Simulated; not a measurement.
# BaHg: a listed cell, distorted in several ways

Aim: see how energy, forces, stress and gap of BaHg answer to further strains and shifts, swapped elements, distortions that keep the symmetry. Nothing is relaxed unless a step says so.

Program: an electronic-structure code. Level of theory: DFT PBEsol, scalar-relativistic, plane waves, PAW. These are calculated values, not measurements.

**1. The starting structure**

It takes space group Pm-3m (No. 221, cubic). Conventional cell: a = 4.179 Å, b = 4.179 Å, c = 4.179 Å, α = 90.00°, β = 90.00°, γ = 90.00°. Around Ba (site symmetry m-3m) lie 8 Hg at 3.62 Å. Around Hg (site symmetry m-3m) lie 8 Ba at 3.62 Å.

Structure file:

```cif
data_structure
_symmetry_space_group_name_H-M 'Pm-3m'
_symmetry_Int_Tables_number 221
_cell_length_a 4.1788
_cell_length_b 4.1788
_cell_length_c 4.1788
_cell_angle_alpha 90.000
_cell_angle_beta 90.000
_cell_angle_gamma 90.000
_cell_volume 72.97
loop_
_atom_site_label
_atom_site_type_symbol
_atom_site_symmetry_multiplicity
_atom_site_Wyckoff_symbol
_atom_site_fract_x
_atom_site_fract_y
_atom_site_fract_z
_atom_site_occupancy
Ba1 Ba 1 a 0.00000 0.00000 0.00000 1
Hg1 Hg 1 b 0.50000 0.50000 0.50000 1
```

The structure comes from the Materials Project (structure only).

**2. A distortion that keeps the symmetry**

Against the listed cell: strain xx, yy, zz, yz, xz, xy = +3.3, +3.3, +3.3, +0.0, +0.0, +0.0 %.

input.yaml reads:

```yaml
crystal:
  lattice:
    - [4.3163666081, 0.0, 0.0]
    - [0.0, 4.3163666081, 0.0]
    - [0.0, 0.0, 4.3163666081]
  atoms:
    - { symbol: Ba, position: [0.0, 0.0, 0.0] }
    - { symbol: Hg, position: [0.5, 0.5, 0.5] }
basis:
  ecutwfc: 420
kpoints:
  mp_grid: { grid: [10, 10, 10] }
hamiltonian:
  xc: pbesol
scf:
  occupations: { method: gaussian, width: 0.1 }
output:
  forces: true
  stress: true
  eigenvalues: true
  populations: true
```

The run is started by

```
dft run input.yaml --threads 1 --pin off --max-ram 1331MiB --backend cpu --events-out ev --progress --plain --runs-dir out
```

The log of the run, cut to the lines that bear on the results:

```text
Warning: RAYON_NUM_THREADS=1 ignored (pool sized by the plan → 1); use --threads N
[...]
Pseudopotentials: kind: paw
Pseudopotential: Ba, paw, valence charge 10, recommended cutoff 420 eV (normal), Ba.paw
Pseudopotential: Hg, paw, valence charge 20, recommended cutoff 420 eV (normal), Hg.paw
Functional definition: PBEsol
[...]
Crystal: 2 atoms, lattice volume = 80.418 Å³
Basis set: ecut = 420 eV, 1575 PW (Γ), exchange–correlation on 60×60×60 points (8 copies of the dense FFT grid, shifted against one another)
Bands: 19, of which v1, the nominal top of the filled ones, is band 15 counted from 1 (14 counted from 0)
Symmetry: 48 space group operations
Space group: Pm-3m (ITA 221), of the structure as read, at distance tolerance 4.3e-5 Å
k-points: 56 of 1000
[...]
SCF iter   1: F=—  HF=-19531.633402 eV  |F-HF|=—  |Δ(HF+E_count)|=         —  Δρ=1.71e-3  dr2=2.53e-3  ethr=1.77e-3  ⟨swp⟩=7.4  Hψ=5964  notcnv=0
[...]
SCF iter   6: F=-19531.633163 eV  HF=-19531.633163 eV  |F-HF|=8.03e-9  |Δ(HF+E_count)|=   3.66e-8  Δρ=7.19e-6  dr2=4.52e-8  ethr=3.33e-10  ⟨swp⟩=7.7  Hψ=6178  notcnv=0
[...]
SCF converged after 6 iterations
Free energy (F): -19531.633163 eV
[...]
E sigma→0 (E₀):  -19531.629029 eV
Entropy (-TS):   -0.008268 eV (-4.134 meV/atom)
Fermi energy:    8.810103 eV
[...]
--- Forces (eV/Å), atoms counted from 1 ---
  atom   1  Ba    -0.00000000     0.00000000    -0.00000000
  atom   2  Hg     0.00000000    -0.00000000     0.00000000
[...]
--- Stress (GPa, compression-positive) ---
       -3.118957       0.000000      -0.000000
        0.000000      -3.118957       0.000000
        0.000000       0.000000      -3.118957
  P = ⅓ Tr σ = -3.1190 GPa (-31.190 kbar)
--- Band table (eV; the first three rows and the last of 56) ---
  k-point 0: bands = ["-106.2662", "-54.6343", "-54.6343", "-54.6343", "-19.7420", "-4.7607", "-4.7607", "-4.7607", "1.8401", "1.8401", "2.0023", "2.0023", "2.0023", "2.9867", "9.6601", "9.6601", "12.2100", "12.2100", "12.2100"]
[...]
--- Löwdin populations: 2 sites ---
  site symbol       q [e]
     0     Ba      9.1971
     1     Hg     19.7482
  spilling = 0.035159 (of n_electrons = 30.000000)
```

It took 12 s on 1 thread of an x86-64 CPU, shared host; peak memory 0.4 GiB.

Per atom:

```
atom  Löwdin electrons
 Ba1              9.20
 Hg2             19.75
```

The Löwdin counts miss 1.05 of the 30 electrons, which the atomic orbitals do not span, so they are no charges.

**3. Changing settings: mixing.algorithm msr1, mixing.beta 0.1, lower_state_search off**

input.yaml, as its differences from that of step 2:

```diff
@@ -16,6 +16,7 @@
   occupations: { method: gaussian, width: 0.1 }
+  mixing: { algorithm: msr1, beta: 0.1 }
+  lower_state_search: "off"
 output:
   forces: true
+  eigenvalues: true
   stress: true
-  eigenvalues: true
-  populations: true
```

The run is started by

```
dft run input.yaml --threads 1 --pin off --max-ram 1331MiB --backend cpu --events-out ev --progress --plain --runs-dir out
```

The log of the run, cut to the lines that bear on the results:

```text
Warning: RAYON_NUM_THREADS=1 ignored (pool sized by the plan → 1); use --threads N
[...]
[... 4 set-up lines as earlier in the session ...]
[...]
Crystal: 2 atoms, lattice volume = 80.418 Å³
Basis set: ecut = 420 eV, 1575 PW (Γ), exchange–correlation on 60×60×60 points (8 copies of the dense FFT grid, shifted against one another)
Bands: 19, of which v1, the nominal top of the filled ones, is band 15 counted from 1 (14 counted from 0)
[... 2 set-up lines as earlier in the session ...]
k-points: 56 of 1000
[...]
SCF iter   1: F=—  HF=-19531.633402 eV  |F-HF|=—  |Δ(HF+E_count)|=         —  Δρ=1.71e-3  dr2=2.53e-3  ethr=1.77e-3  ⟨swp⟩=7.4  Hψ=5964  notcnv=0
[...]
SCF iter   8: F=-19531.633163 eV  HF=-19531.633163 eV  |F-HF|=5.24e-9  |Δ(HF+E_count)|=   3.14e-7  Δρ=2.76e-6  dr2=9.64e-9  ethr=3.33e-10  ⟨swp⟩=5.5  Hψ=5926  notcnv=0
[...]
SCF converged after 8 iterations
Free energy (F): -19531.633163 eV
[...]
E sigma→0 (E₀):  -19531.629029 eV
Entropy (-TS):   -0.008268 eV (-4.134 meV/atom)
Fermi energy:    8.810120 eV
[...]
--- Forces (eV/Å), atoms counted from 1 ---
  atom   1  Ba    -0.00000000     0.00000000    -0.00000000
  atom   2  Hg     0.00000000     0.00000000     0.00000000
[...]
--- Stress (GPa, compression-positive) ---
       -3.119063      -0.000000       0.000000
        0.000000      -3.119063       0.000000
        0.000000       0.000000      -3.119063
  P = ⅓ Tr σ = -3.1191 GPa (-31.191 kbar)
--- Band table (eV; the first three rows and the last of 56) ---
  k-point 0: bands = ["-106.2665", "-54.6346", "-54.6346", "-54.6346", "-19.7419", "-4.7606", "-4.7606", "-4.7606", "1.8399", "1.8399", "2.0021", "2.0021", "2.0021", "2.9867", "9.6602", "9.6602", "12.2100", "12.2100", "12.2100"]
[...]
```

It took 11 s on 1 thread of an x86-64 CPU, shared host; peak memory 0.4 GiB.

```
    run     ending  energy change  pressure (GPa)  gap (eV)  force (eV/Å)  cycles  time
 step 2  converged              0            -3.1      0.00          0.00       6  12 s
variant  converged   0.0 meV/atom            -3.1      0.00          0.00       8  11 s
```

The changed input (mixing and search for lower states) leaves the energy the same to the digits printed. Cost: 8 SCF cycles against 6.

**4. A distortion that keeps the symmetry**

Against the listed cell: strain xx, yy, zz, yz, xz, xy = +0.7, +0.7, +0.7, +0.0, +0.0, +0.0 %.

input.yaml, as its differences from that of step 2:

```diff
@@ -2,5 +2,5 @@
   lattice:
-    - [4.3163666081, 0.0, 0.0]
-    - [0.0, 4.3163666081, 0.0]
-    - [0.0, 0.0, 4.3163666081]
+    - [4.2062980687, 0.0, 0.0]
+    - [0.0, 4.2062980687, 0.0]
+    - [0.0, 0.0, 4.2062980687]
   atoms:
```

The run is started by

```
dft run input.yaml --threads 1 --pin off --max-ram 1331MiB --backend cpu --events-out ev --progress --plain --runs-dir out
```

The log of the run, cut to the lines that bear on the results:

```text
Warning: RAYON_NUM_THREADS=1 ignored (pool sized by the plan → 1); use --threads N
[...]
[... 4 set-up lines as earlier in the session ...]
[...]
Crystal: 2 atoms, lattice volume = 74.422 Å³
Basis set: ecut = 420 eV, 1419 PW (Γ), exchange–correlation on 60×60×60 points (8 copies of the dense FFT grid, shifted against one another)
Bands: 19, of which v1, the nominal top of the filled ones, is band 15 counted from 1 (14 counted from 0)
[... 1 set-up line as earlier in the session ...]
Space group: Pm-3m (ITA 221), of the structure as read, at distance tolerance 4.2e-5 Å
k-points: 56 of 1000
[...]
SCF iter   1: F=—  HF=-19531.730973 eV  |F-HF|=—  |Δ(HF+E_count)|=         —  Δρ=1.80e-3  dr2=2.75e-3  ethr=1.77e-3  ⟨swp⟩=7.5  Hψ=6139  notcnv=0
[...]
SCF converged after 6 iterations
Free energy (F): -19531.729747 eV
[...]
E sigma→0 (E₀):  -19531.725409 eV
Entropy (-TS):   -0.008676 eV (-4.338 meV/atom)
Fermi energy:    9.710107 eV
[...]
--- Forces (eV/Å), atoms counted from 1 ---
  atom   1  Ba    -0.00000000     0.00000000     0.00000000
  atom   2  Hg     0.00000000    -0.00000000    -0.00000000
[...]
--- Stress (GPa, compression-positive) ---
       -1.943951      -0.000000       0.000000
        0.000000      -1.943951       0.000000
        0.000000       0.000000      -1.943951
  P = ⅓ Tr σ = -1.9440 GPa (-19.440 kbar)
--- Band table (eV; the first three rows and the last of 56) ---
  k-point 0: bands = ["-105.4551", "-53.8212", "-53.8212", "-53.8212", "-18.6822", "-3.6854", "-3.6854", "-3.6854", "2.6069", "2.6069", "2.8130", "2.8130", "2.8130", "3.6688", "10.5675", "10.5675", "13.3034", "13.3034", "13.3034"]
[...]
--- Löwdin populations: 2 sites ---
  site symbol       q [e]
     0     Ba      9.1822
     1     Hg     19.7325
  spilling = 0.036175 (of n_electrons = 30.000000)
```

It took 12 s on 1 thread of an x86-64 CPU, shared host; peak memory 0.39 GiB.

Site by site:

```
atom  Löwdin electrons
 Ba1              9.18
 Hg2             19.73
```

The Löwdin counts miss 1.09 of the 30 electrons, which the atomic orbitals do not span, so they are no charges.

**5. A distortion of lower symmetry**

What differs from the listed cell: strain xx, yy, zz, yz, xz, xy = -2.5, -0.1, -0.1, +6.0, +0.8, +0.8 %; atoms moved by 0.10 Å root mean square, at most 0.10 Å.

input.yaml reads:

```yaml
crystal:
  lattice:
    - [4.0753775166, 0.0340151067, 0.0340151067]
    - [0.0340151067, 4.1736201652, 0.2507256024]
    - [0.0340151067, 0.2507256024, 4.1736201652]
  atoms:
    - { symbol: Ba, position: [0.0, -0.0169214498, 0.0169214498] }
    - { symbol: Hg, position: [0.5, 0.5169214498, 0.4830785502] }
basis:
  ecutwfc: 420
kpoints:
  mp_grid: { grid: [10, 10, 10] }
hamiltonian:
  xc: pbesol
scf:
  occupations: { method: gaussian, width: 0.1 }
output:
  forces: true
  stress: true
  eigenvalues: true
  populations: true
```

The run is started by

```
dft run input.yaml --threads 1 --pin off --max-ram 1331MiB --backend cpu --events-out ev --progress --plain --runs-dir out
```

The log of the run, cut to the lines that bear on the results:

```text
Warning: RAYON_NUM_THREADS=1 ignored (pool sized by the plan → 1); use --threads N
[...]
[... 4 set-up lines as earlier in the session ...]
[...]
Crystal: 2 atoms, lattice volume = 70.724 Å³
Basis set: ecut = 420 eV, 1385 PW (Γ), exchange–correlation on 60×60×60 points (8 copies of the dense FFT grid, shifted against one another)
Bands: 19, of which v1, the nominal top of the filled ones, is band 15 counted from 1 (14 counted from 0)
Symmetry: 2 space group operations
Space group: C2 (ITA 5), of the structure as read, at distance tolerance 4.1e-5 Å
k-points: 282 of 1000 (time reversal used)
[...]
SCF converged after 6 iterations
Free energy (F): -19531.661999 eV
[...]
E sigma→0 (E₀):  -19531.657684 eV
Entropy (-TS):   -0.008631 eV (-4.315 meV/atom)
Fermi energy:    10.344529 eV
[...]
--- Forces (eV/Å), atoms counted from 1 ---
  atom   1  Ba     0.00000000     0.33731735    -0.33731735
  atom   2  Hg     0.00000000    -0.33730338     0.33730338
[...]
--- Stress (GPa, compression-positive) ---
        0.514849      -0.153695      -0.153695
       -0.153695      -0.495577      -2.251635
       -0.153695      -2.251635      -0.495577
  P = ⅓ Tr σ = -0.1588 GPa (-1.588 kbar)
--- Band table (eV; the first three rows and the last of 282) ---
  k-point 0: bands = ["-104.9445", "-53.3450", "-53.3113", "-53.2739", "-17.9466", "-3.0134", "-2.9292", "-2.9107", "3.0527", "3.1000", "3.2222", "3.3090", "3.4069", "4.1623", "11.1797", "11.2236", "13.9307", "14.1169", "14.2297"]
[...]
--- Löwdin populations: 2 sites ---
  site symbol       q [e]
     0     Ba      9.1692
     1     Hg     19.7214
  spilling = 0.036980 (of n_electrons = 30.000000)
```

It took 89 s on 1 thread of an x86-64 CPU, shared host; peak memory 0.65 GiB.

By site:

```
atom  Löwdin electrons
 Ba1              9.17
 Hg2             19.72
```

The Löwdin counts miss 1.11 of the 30 electrons, which the atomic orbitals do not span, so they are no charges.

Sizes of the forces (eV/Å): Ba1 0.48, Hg2 0.48.

(Part 1 of 2 ends here.)
